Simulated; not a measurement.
# GaN: a Ga vacancy

Aim: put a Ga vacancy into a supercell of GaN (F-43m host), relax it, and see where its spin, its levels and any extra charge sit.

Computed with an electronic-structure code (DFT PBE, scalar-relativistic, plane waves, PAW, unless a step's input says otherwise).

### 1 The starting structure

Symmetry: F-43m, No. 216, cubic system. The conventional cell has a = 4.507 Å, b = 4.507 Å, c = 4.507 Å, α = 90.00°, β = 90.00°, γ = 90.00°. Ga (site symmetry -43m) has 4 N at 1.95 Å in its first shell of neighbours. N (site symmetry -43m) is surrounded by 4 Ga at 1.95 Å.

As a file:

```xyz
54
Lattice="0.0000 6.7605 6.7605 6.7605 0.0000 6.7605 6.7605 6.7605 0.0000" Properties=species:S:1:pos:R:3 pbc="T T T"
Ga    0.0000    0.0000    0.0000
Ga    2.2535    2.2535    0.0000
Ga    4.5070    4.5070    0.0000
Ga    2.2535    0.0000    2.2535
Ga    4.5070    2.2535    2.2535
Ga    6.7605    4.5070    2.2535
Ga    4.5070    0.0000    4.5070
Ga    6.7605    2.2535    4.5070
Ga    9.0140    4.5070    4.5070
Ga    0.0000    2.2535    2.2535
Ga    2.2535    4.5070    2.2535
Ga    4.5070    6.7605    2.2535
Ga    2.2535    2.2535    4.5070
Ga    4.5070    4.5070    4.5070
Ga    6.7605    6.7605    4.5070
Ga    4.5070    2.2535    6.7605
Ga    6.7605    4.5070    6.7605
Ga    9.0140    6.7605    6.7605
Ga    0.0000    4.5070    4.5070
Ga    2.2535    6.7605    4.5070
Ga    4.5070    9.0140    4.5070
Ga    2.2535    4.5070    6.7605
Ga    4.5070    6.7605    6.7605
Ga    6.7605    9.0140    6.7605
Ga    4.5070    4.5070    9.0140
Ga    6.7605    6.7605    9.0140
Ga    9.0140    9.0140    9.0140
N     3.3803    3.3803    3.3803
N     5.6337    5.6337    3.3803
N     7.8873    7.8873    3.3803
N     5.6337    3.3803    5.6337
N     7.8872    5.6337    5.6337
N    10.1408    7.8873    5.6337
N     7.8873    3.3803    7.8873
N    10.1408    5.6337    7.8873
N    12.3943    7.8873    7.8873
N     3.3803    5.6337    5.6337
N     5.6337    7.8872    5.6337
N     7.8873   10.1408    5.6337
N     5.6337    5.6337    7.8872
N     7.8872    7.8872    7.8872
N    10.1408   10.1408    7.8872
N     7.8873    5.6337   10.1408
N    10.1408    7.8872   10.1408
N    12.3943   10.1408   10.1408
N     3.3803    7.8873    7.8873
N     5.6337   10.1408    7.8873
N     7.8873   12.3943    7.8873
N     5.6337    7.8873   10.1408
N     7.8872   10.1408   10.1408
N    10.1408   12.3943   10.1408
N     7.8873    7.8873   12.3943
N    10.1408   10.1408   12.3943
N    12.3943   12.3943   12.3943
```

The runs take a perfect supercell of 54 atoms; the defect goes to fractional position (0.000, 0.000, 0.000).

### 2 The perfect supercell

Contents of input.yaml:

```yaml
crystal:
  lattice:
    - [0.0, 6.760502, 6.760502]
    - [6.760502, 0.0, 6.760502]
    - [6.760502, 6.760502, 0.0]
  atoms:
    - { symbol: Ga, position: [0.0, 0.0, 0.0] }
    - { symbol: Ga, position: [0.0, 0.0, 0.333333] }
    - { symbol: Ga, position: [0.0, 0.0, 0.666667] }
    - { symbol: Ga, position: [0.0, 0.333333, 0.0] }
    - { symbol: Ga, position: [0.0, 0.333333, 0.333333] }
    - { symbol: Ga, position: [0.0, 0.333333, 0.666667] }
    - { symbol: Ga, position: [0.0, 0.666667, 0.0] }
    - { symbol: Ga, position: [0.0, 0.666667, 0.333333] }
    - { symbol: Ga, position: [0.0, 0.666667, 0.666667] }
    - { symbol: Ga, position: [0.333333, 0.0, 0.0] }
    - { symbol: Ga, position: [0.333333, 0.0, 0.333333] }
    - { symbol: Ga, position: [0.333333, 0.0, 0.666667] }
    - { symbol: Ga, position: [0.333333, 0.333333, 0.0] }
    - { symbol: Ga, position: [0.333333, 0.333333, 0.333333] }
    - { symbol: Ga, position: [0.333333, 0.333333, 0.666667] }
    - { symbol: Ga, position: [0.333333, 0.666667, 0.0] }
    - { symbol: Ga, position: [0.333333, 0.666667, 0.333333] }
    - { symbol: Ga, position: [0.333333, 0.666667, 0.666667] }
    - { symbol: Ga, position: [0.666667, 0.0, 0.0] }
    - { symbol: Ga, position: [0.666667, 0.0, 0.333333] }
    - { symbol: Ga, position: [0.666667, 0.0, 0.666667] }
    - { symbol: Ga, position: [0.666667, 0.333333, 0.0] }
    - { symbol: Ga, position: [0.666667, 0.333333, 0.333333] }
    - { symbol: Ga, position: [0.666667, 0.333333, 0.666667] }
    - { symbol: Ga, position: [0.666667, 0.666667, 0.0] }
    - { symbol: Ga, position: [0.666667, 0.666667, 0.333333] }
    - { symbol: Ga, position: [0.666667, 0.666667, 0.666667] }
    - { symbol: "N", position: [0.25, 0.25, 0.25] }
    - { symbol: "N", position: [0.25, 0.25, 0.583333] }
    - { symbol: "N", position: [0.25, 0.25, 0.916667] }
    - { symbol: "N", position: [0.25, 0.583333, 0.25] }
    - { symbol: "N", position: [0.25, 0.583333, 0.583333] }
    - { symbol: "N", position: [0.25, 0.583333, 0.916667] }
    - { symbol: "N", position: [0.25, 0.916667, 0.25] }
    - { symbol: "N", position: [0.25, 0.916667, 0.583333] }
    - { symbol: "N", position: [0.25, 0.916667, 0.916667] }
    - { symbol: "N", position: [0.583333, 0.25, 0.25] }
    - { symbol: "N", position: [0.583333, 0.25, 0.583333] }
    - { symbol: "N", position: [0.583333, 0.25, 0.916667] }
    - { symbol: "N", position: [0.583333, 0.583333, 0.25] }
    - { symbol: "N", position: [0.583333, 0.583333, 0.583333] }
    - { symbol: "N", position: [0.583333, 0.583333, 0.916667] }
    - { symbol: "N", position: [0.583333, 0.916667, 0.25] }
    - { symbol: "N", position: [0.583333, 0.916667, 0.583333] }
    - { symbol: "N", position: [0.583333, 0.916667, 0.916667] }
    - { symbol: "N", position: [0.916667, 0.25, 0.25] }
    - { symbol: "N", position: [0.916667, 0.25, 0.583333] }
    - { symbol: "N", position: [0.916667, 0.25, 0.916667] }
    - { symbol: "N", position: [0.916667, 0.583333, 0.25] }
    - { symbol: "N", position: [0.916667, 0.583333, 0.583333] }
    - { symbol: "N", position: [0.916667, 0.583333, 0.916667] }
    - { symbol: "N", position: [0.916667, 0.916667, 0.25] }
    - { symbol: "N", position: [0.916667, 0.916667, 0.583333] }
    - { symbol: "N", position: [0.916667, 0.916667, 0.916667] }
basis:
  ecutwfc: 420
  fft_grid_basis: typed
kpoints:
  mp_grid: { grid: [2, 2, 2] }
hamiltonian:
  xc: pbe
  pseudopotentials: { kind: paw }
scf:
  occupations: { method: gaussian, width: 0.05 }
output:
  forces: true
  stress: false
  eigenvalues: true
  bader: false
  write_density: true
  volumetric_format: npy
```

Run with:

```sh
$ dft run input.yaml --threads 8 --pin off --max-ram 16384MiB --backend cpu --events-out ev --progress --plain --runs-dir out
```

The log of the run, cut to the lines that bear on the results:

```text
Warning: the atoms were moved onto the symmetric positions of the space group found under crystal.symmetry.tolerance 1.0e-5 (fractional; no operation is sought that the atoms, as they stand in a round, miss by more than twice it, and no atom is moved by as much as it), and the run uses [...]
Warning: RAYON_NUM_THREADS=8 ignored (pool sized by the plan → 8); use --threads N
[...]
Pseudopotentials: kind: paw
Pseudopotential: Ga, paw, valence charge 13, recommended cutoff 420 eV (normal), Ga.paw
Pseudopotential: N, paw, valence charge 5, recommended cutoff 420 eV (normal), N.paw
Functional definition: PBE
[...]
Crystal: 54 atoms, lattice volume = 617.969 Å³
Basis set: ecut = 420 eV, 12039 PW (Γ), exchange–correlation on 128×128×128 points (8 copies of the dense FFT grid, shifted against one another)
[...]
k-points: 3 of 8
[...]
SCF iter   1: F=—  HF=-112533.120439 eV  |F-HF|=—  |Δ(HF+E_count)|=         —  Δρ=6.25e-4  dr2=7.22e-4  ethr=1.77e-3  ⟨swp⟩=5.3  Hψ=2970  notcnv=0  defer=21
[...]
SCF iter   7: F=-112533.127522 eV  HF=-112533.127522 eV  |F-HF|=6.02e-9  |Δ(HF+E_count)|=   3.44e-7  Δρ=1.38e-6  dr2=1.01e-8  ethr=2.06e-11  ⟨swp⟩=9.3  Hψ=3063  notcnv=0
[...]
SCF converged after 7 iterations
Free energy (F): -112533.127522 eV
[...]
E sigma→0 (E₀):  -112533.127522 eV
Fermi energy:    10.513065 eV
[...]
--- Forces (eV/Å), atoms counted from 1 ---
  atom   1  Ga     0.00000000     0.00000000     0.00000000
  atom   2  Ga     0.00000000     0.00000000     0.00000000
  atom   3  Ga     0.00000000    -0.00000000     0.00000000
  atom   4  Ga     0.00000000     0.00000000     0.00000000
  atom   5  Ga     0.00000000    -0.00000000     0.00000000
  atom   6  Ga     0.00000000     0.00000000     0.00000000
  atom   7  Ga     0.00000000     0.00000000     0.00000000
  atom   8  Ga     0.00000000     0.00000000     0.00000000
[...]
--- Band table (eV) ---
[...]
```

Run time: 3 s. Hardware: 8 threads of AMD EPYC 9R45 (Zen 5), shared host; peak memory 2.8 GiB.

### 3 Relaxing the defect cell

Atoms within 3.2 Å of the site are nudged at random by about 0.03 Å, and the nearest get small starting moments, so that symmetry and spin can break.

Contents of input.yaml:

```yaml
crystal:
  lattice:
    - [0.0, 6.760502, 6.760502]
    - [6.760502, 0.0, 6.760502]
    - [6.760502, 6.760502, 0.0]
  atoms:
    - { symbol: Ga, position: [-0.0009101542, 0.0054150655, 0.3323130911] }
    - { symbol: Ga, position: [-0.0015046497, -0.0006593557, 0.6707665869] }
    - { symbol: Ga, position: [-0.0025504617, 0.335314501, 0.0005952648] }
    - { symbol: Ga, position: [0.0, 0.333333, 0.333333] }
    - { symbol: Ga, position: [-0.0019101286, 0.3319166083, 0.669768513] }
    - { symbol: Ga, position: [-8.99372e-05, 0.6669702501, -0.0002966545] }
    - { symbol: Ga, position: [-0.0025890731, 0.6672567765, 0.333857916] }
    - { symbol: Ga, position: [0.0, 0.666667, 0.666667] }
    - { symbol: Ga, position: [0.330558776, 0.002099179, 0.0049140358] }
    - { symbol: Ga, position: [0.333333, 0.0, 0.333333] }
    - { symbol: Ga, position: [0.3335053716, 0.000716905, 0.6673304019] }
    - { symbol: Ga, position: [0.333333, 0.333333, 0.0] }
    - { symbol: Ga, position: [0.333333, 0.333333, 0.333333] }
    - { symbol: Ga, position: [0.333333, 0.333333, 0.666667] }
    - { symbol: Ga, position: [0.3270348604, 0.6713926935, -0.0033571885] }
    - { symbol: Ga, position: [0.333333, 0.666667, 0.333333] }
    - { symbol: Ga, position: [0.333333, 0.666667, 0.666667] }
    - { symbol: Ga, position: [0.6676752563, -0.0014806407, -0.0005408622] }
    - { symbol: Ga, position: [0.6644559021, 0.0050026302, 0.3340317743] }
    - { symbol: Ga, position: [0.666667, 0.0, 0.666667] }
    - { symbol: Ga, position: [0.666281546, 0.3405481893, -0.0047476322] }
    - { symbol: Ga, position: [0.666667, 0.333333, 0.333333] }
    - { symbol: Ga, position: [0.666667, 0.333333, 0.666667] }
    - { symbol: Ga, position: [0.666667, 0.666667, 0.0] }
    - { symbol: Ga, position: [0.666667, 0.666667, 0.333333] }
    - { symbol: Ga, position: [0.666667, 0.666667, 0.666667] }
    - { symbol: "N", position: [0.25, 0.25, 0.25] }
    - { symbol: "N", position: [0.25, 0.25, 0.583333] }
    - { symbol: "N", position: [0.25, 0.25, 0.916667] }
    - { symbol: "N", position: [0.25, 0.583333, 0.25] }
    - { symbol: "N", position: [0.25, 0.583333, 0.583333] }
    - { symbol: "N", position: [0.25, 0.583333, 0.916667] }
    - { symbol: "N", position: [0.25, 0.916667, 0.25] }
    - { symbol: "N", position: [0.25, 0.916667, 0.583333] }
    - { symbol: "N", position: [0.2530662346, 0.9124379613, 0.9136177346], spin: 0.5 }
    - { symbol: "N", position: [0.583333, 0.25, 0.25] }
    - { symbol: "N", position: [0.583333, 0.25, 0.583333] }
    - { symbol: "N", position: [0.583333, 0.25, 0.916667] }
    - { symbol: "N", position: [0.583333, 0.583333, 0.25] }
    - { symbol: "N", position: [0.583333, 0.583333, 0.583333] }
    - { symbol: "N", position: [0.583333, 0.583333, 0.916667] }
    - { symbol: "N", position: [0.583333, 0.916667, 0.25] }
    - { symbol: "N", position: [0.583333, 0.916667, 0.583333] }
    - { symbol: "N", position: [0.583333, 0.916667, 0.916667] }
    - { symbol: "N", position: [0.916667, 0.25, 0.25] }
    - { symbol: "N", position: [0.916667, 0.25, 0.583333] }
    - { symbol: "N", position: [0.9203526664, 0.2474276303, 0.9206063212], spin: 0.5 }
    - { symbol: "N", position: [0.916667, 0.583333, 0.25] }
    - { symbol: "N", position: [0.916667, 0.583333, 0.583333] }
    - { symbol: "N", position: [0.916667, 0.583333, 0.916667] }
    - { symbol: "N", position: [0.9204380221, 0.912011025, 0.2556627344], spin: 0.5 }
    - { symbol: "N", position: [0.916667, 0.916667, 0.583333] }
    - { symbol: "N", position: [0.9104629465, 0.9182793389, 0.9231509199], spin: 0.5 }
magnetization:
  spin_polarized: true
basis:
  ecutwfc: 420
  fft_grid_basis: typed
kpoints:
  mp_grid: { grid: [2, 2, 2] }
hamiltonian:
  xc: pbe
  pseudopotentials: { kind: paw }
scf:
  occupations: { method: gaussian, width: 0.05 }
output:
  forces: true
  stress: false
  eigenvalues: false
  bader: false
  write_density: false
  volumetric_format: npy
  populations: true
relax:
  adjacent_minimum: "off"
  max_steps: 30
  f_tol: 0.05
```

Run with:

```sh
$ dft run input.yaml --threads 8 --pin off --max-ram 16384MiB --backend cpu --events-out ev --progress --plain --runs-dir out
```

The log of the run:

```text
settings of this run that can trade accuracy for cost: output.eigenvalues: false. Do not mix this run's numbers with those of runs without the same settings; the input reference describes each key
Warning: RAYON_NUM_THREADS=8 ignored (pool sized by the plan → 8); use --threads N
Engine: dft, x86_64-unknown-linux-gnu
[... 4 set-up lines as earlier in the session ...]
  parameter kappa = 0.804
  parameter beta = 0.06672455060314922
  exchange = pbe_x(kappa = kappa, mu = beta*pi^2/3)
  correlation = pbe_c(beta = beta)
Crystal: 53 atoms, lattice volume = 617.969 Å³
Basis set: ecut = 420 eV, 12039 PW (Γ), exchange–correlation on 128×128×128 points (8 copies of the dense FFT grid, shifted against one another)
Bands: 291, of which v1, the nominal top of the filled ones, is band 237 counted from 1 (236 counted from 0)
Symmetry: 1 space group operations
Space group: P1 (ITA 1), of the structure as read, at distance tolerance 8.5e-5 Å
Magnetic group: BNS 1.1 (UNI 1), of the structure as read, at distance tolerance 8.5e-5 Å
k-points: 8
Non-local potential: Ga, projectors of the file, l = 0: 2, l = 1: 2, l = 2: 3, l = 3: 1
Non-local potential: N, projectors of the file, l = 0: 2, l = 1: 2, l = 2: 1
PAW form: soft (Blöchl's): semilocal exchange-correlation on the pseudo side does not see the compensation charge
PAW one-centre angular grid: Ga, 590 points (default); XC on 64 Gauss nodes
PAW one-centre angular grid: N, 110 points (default); XC on 64 Gauss nodes
Initial density: superposition of atomic densities (chi_scale 0.1, normalization cell, long waves kept (reshape's long-wave potential 0.20 eV rms))
Starting moments: Σ|m| = 2 μB on 4 of 53 sites
Initial wavefunctions: pseudopotential atomic-orbital guess
Functional: x = pbe(κ = 0.804, μ = 0.2195149727645171), c = pbe(β = 0.06672455060314922)
SCF iter   1: F=—  HF=-108759.022174 eV  |F-HF|=—  |Δ(HF+E_count)|=         —  Δρ=5.22e-2 (↑5.12e-2 ↓5.22e-2)  dr2=6.34e1  dr2_m=2.18e-1  M=1.730 μB ∫|m|=1.973 μB  β_m=0.30  ethr=3.10e-3  ⟨swp⟩=5.8  Hψ=15100  notcnv=0  defer=99
preconditioner: auto → Kerker (q_TF=auto, 2.609 Å⁻¹)  [metal: Δε(μ)=0.012 eV  Ē_g=16.705 eV  σ=0.050 eV  W_gap=0.13  n_scr=168 (ndim 8)  ℏωp=32.5 eV  f_vac=0.001  D(μ)=13.53/eV (n_scr^D=64)]
spin=Collinear: Kerker preconditioning applied to the charge; magnetization (m = ρ↑ − ρ↓) channel mixes plain (no charge-response kernel on spin).
SCF iter   2: F=—  HF=-108748.207496 eV  |F-HF|=—  |Δ(HF+E_count)|=    1.08e1  Δρ=3.30e-2 (↑3.21e-2 ↓3.30e-2)  dr2=2.47e1  dr2_m=1.54e-1  M=1.946 μB ∫|m|=2.158 μB  β_m=0.30  ethr=3.10e-3  ⟨swp⟩=2.0  Hψ=6462  notcnv=0  defer=782
SCF iter   3: F=—  HF=-108743.010174 eV  |F-HF|=—  |Δ(HF+E_count)|=    5.20e0  Δρ=1.78e-2 (↑1.78e-2 ↓1.70e-2)  dr2=6.84e0  dr2_m=6.03e-2  M=1.500 μB ∫|m|=1.767 μB  β_m=0.30  ethr=3.10e-3  ⟨swp⟩=2.2  Hψ=7976  notcnv=0  defer=785
SCF iter   4: F=—  HF=-108742.508885 eV  |F-HF|=—  |Δ(HF+E_count)|=   5.01e-1  Δρ=1.18e-2 (↑1.16e-2 ↓1.18e-2)  dr2=2.17e0  dr2_m=4.71e-2  M=1.602 μB ∫|m|=2.016 μB  β_m=0.30  ethr=1.45e-3  ⟨swp⟩=1.8  Hψ=5206  notcnv=0  defer=781
SCF iter   5: F=—  HF=-108742.411399 eV  |F-HF|=—  |Δ(HF+E_count)|=   9.75e-2  Δρ=7.63e-3 (↑7.63e-3 ↓7.55e-3)  dr2=1.96e0  dr2_m=2.96e-2  M=1.687 μB ∫|m|=2.012 μB  β_m=0.30  ethr=4.59e-4  ⟨swp⟩=2.0  Hψ=7239  notcnv=0  defer=781
SCF iter   6: F=—  HF=-108742.363571 eV  |F-HF|=—  |Δ(HF+E_count)|=   4.78e-2  Δρ=5.35e-3 (↑5.25e-3 ↓5.35e-3)  dr2=7.31e-1  dr2_m=3.56e-2  M=1.856 μB ∫|m|=2.229 μB  β_m=0.30  ethr=4.14e-4  ⟨swp⟩=1.9  Hψ=4188  notcnv=0  defer=777
SCF iter   7: F=—  HF=-108742.380868 eV  |F-HF|=—  |Δ(HF+E_count)|=   1.73e-2  Δρ=3.63e-3 (↑3.40e-3 ↓3.63e-3)  dr2=2.17e-1  dr2_m=2.61e-2  M=1.823 μB ∫|m|=2.273 μB  β_m=0.30  ethr=1.55e-4  ⟨swp⟩=2.0  Hψ=4915  notcnv=0  defer=777
[... 128 lines left out ...]
    - { symbol: Ga, position: [0.6664767281632764, 0.6670851231861252, 0.6671326449579964] }
    - { symbol: N, position: [0.24970768497177676, 0.25027462596595274, 0.25033616598463204] }
    - { symbol: N, position: [0.2499598606162563, 0.2505702001758391, 0.5829697429129865] }
    - { symbol: N, position: [0.2499796147404264, 0.250571345839233, 0.9171315801884317] }
    - { symbol: N, position: [0.24998128384748242, 0.5829122788106523, 0.2505975913302329] }
    - { symbol: N, position: [0.24966425285424254, 0.583630918999966, 0.5836536776994002] }
    - { symbol: N, position: [0.2499502447753862, 0.5829292398887428, 0.917128300458889] }
    - { symbol: N, position: [0.2500022890023007, 0.9170933423212467, 0.2505830171832989] }
    - { symbol: N, position: [0.24995374542829552, 0.9171055251475339, 0.5829601677478422] }
    - { symbol: N, position: [0.27023609207539523, 0.910096525400653, 0.9101679492763223] }
    - { symbol: N, position: [0.5823449148868691, 0.25055790759592594, 0.25059276681807036] }
    - { symbol: N, position: [0.5830433105677828, 0.2502490775327359, 0.5836734424588099] }
    - { symbol: N, position: [0.582335935507209, 0.25055861030210325, 0.9171393738058021] }
    - { symbol: N, position: [0.5830321924509358, 0.5836390027280309, 0.25029241467317] }
    - { symbol: N, position: [0.5830313249559331, 0.5836404333550509, 0.5836685519287145] }
    - { symbol: N, position: [0.5827761624231534, 0.5833462695486303, 0.9172493243294066] }
    - { symbol: N, position: [0.5823429129685367, 0.9171070667725196, 0.25057279699214574] }
    - { symbol: N, position: [0.5827697633082904, 0.9172190037409436, 0.5833920119868885] }
    - { symbol: N, position: [0.5828010436019923, 0.9172051088315337, 0.9172401275876064] }
    - { symbol: N, position: [0.916512700852591, 0.2505608761836843, 0.25058981478711473] }
    - { symbol: N, position: [0.9164970305720438, 0.25054989680588224, 0.5829882065419365] }
    - { symbol: N, position: [0.9096617098490832, 0.27042331791856833, 0.9103072283198445] }
    - { symbol: N, position: [0.9164903573750485, 0.5829201690275976, 0.25058799175232793] }
    - { symbol: N, position: [0.916620860910096, 0.5833498354974208, 0.5833827822334299] }
    - { symbol: N, position: [0.9166300815614596, 0.5833359660921009, 0.9172389875978252] }
    - { symbol: N, position: [0.9095181503689439, 0.9100363447386971, 0.27098384336620407] }
    - { symbol: N, position: [0.9166345556269557, 0.91720239412452, 0.5833876430226804] }
    - { symbol: N, position: [0.9096227133547086, 0.9102287775385676, 0.9102985279336606] }
--- Löwdin populations: 53 sites ---
  site symbol       q [e]    m [muB]
     0     Ga     12.2355    -0.0132
     1     Ga     12.2357    -0.0131
     2     Ga     12.2356    -0.0131
     3     Ga     12.2395    -0.0002
     4     Ga     12.2357    -0.0131
     5     Ga     12.2356    -0.0131
     6     Ga     12.2355    -0.0132
     7     Ga     12.2363    -0.0049
     8     Ga     12.2355    -0.0132
     9     Ga     12.2395    -0.0002
    10     Ga     12.2356    -0.0132
    11     Ga     12.2395    -0.0002
    12     Ga     12.2395    -0.0002
    13     Ga     12.2358     0.0013
    14     Ga     12.2355    -0.0132
    15     Ga     12.2357     0.0013
    16     Ga     12.2358     0.0013
    17     Ga     12.2356    -0.0131
    18     Ga     12.2355    -0.0132
    19     Ga     12.2363    -0.0049
    20     Ga     12.2357    -0.0131
    21     Ga     12.2358     0.0013
    22     Ga     12.2358     0.0013
    23     Ga     12.2363    -0.0049
    24     Ga     12.2358     0.0013
    25     Ga     12.2363    -0.0049
    26      N      5.7228    -0.0088
    27      N      5.7227    -0.0092
    28      N      5.7227    -0.0092
    29      N      5.7227    -0.0091
    30      N      5.7201    -0.0091
    31      N      5.7227    -0.0091
    32      N      5.7227    -0.0091
    33      N      5.7227    -0.0091
    34      N      5.5922     0.5416
    35      N      5.7227    -0.0092
    36      N      5.7201    -0.0091
    37      N      5.7227    -0.0092
    38      N      5.7201    -0.0091
    39      N      5.7201    -0.0091
    40      N      5.7045     0.0758
    41      N      5.7227    -0.0091
    42      N      5.7044     0.0759
    43      N      5.7044     0.0758
    44      N      5.7227    -0.0091
    45      N      5.7227    -0.0092
    46      N      5.5928     0.5391
    47      N      5.7227    -0.0091
    48      N      5.7045     0.0758
    49      N      5.7045     0.0756
    50      N      5.5918     0.5430
    51      N      5.7045     0.0758
    52      N      5.5930     0.5386
  spilling = 0.002079 (of n_electrons = 473.000000)
settings of this run that can trade accuracy for cost: output.eigenvalues: false. Do not mix this run's numbers with those of runs without the same settings; the input reference describes each key
```

Run time: 42 s. Hardware: 8 threads of AMD EPYC 9R45 (Zen 5), shared host; peak memory 6.9 GiB.

```tsv
step	energy from step 1 (eV)	largest force component (eV/Å)
1	0.000	1.489
2	-0.497	0.746
3	-0.652	0.055
4	-0.653	0.008
```

[end of part 1 of 4]
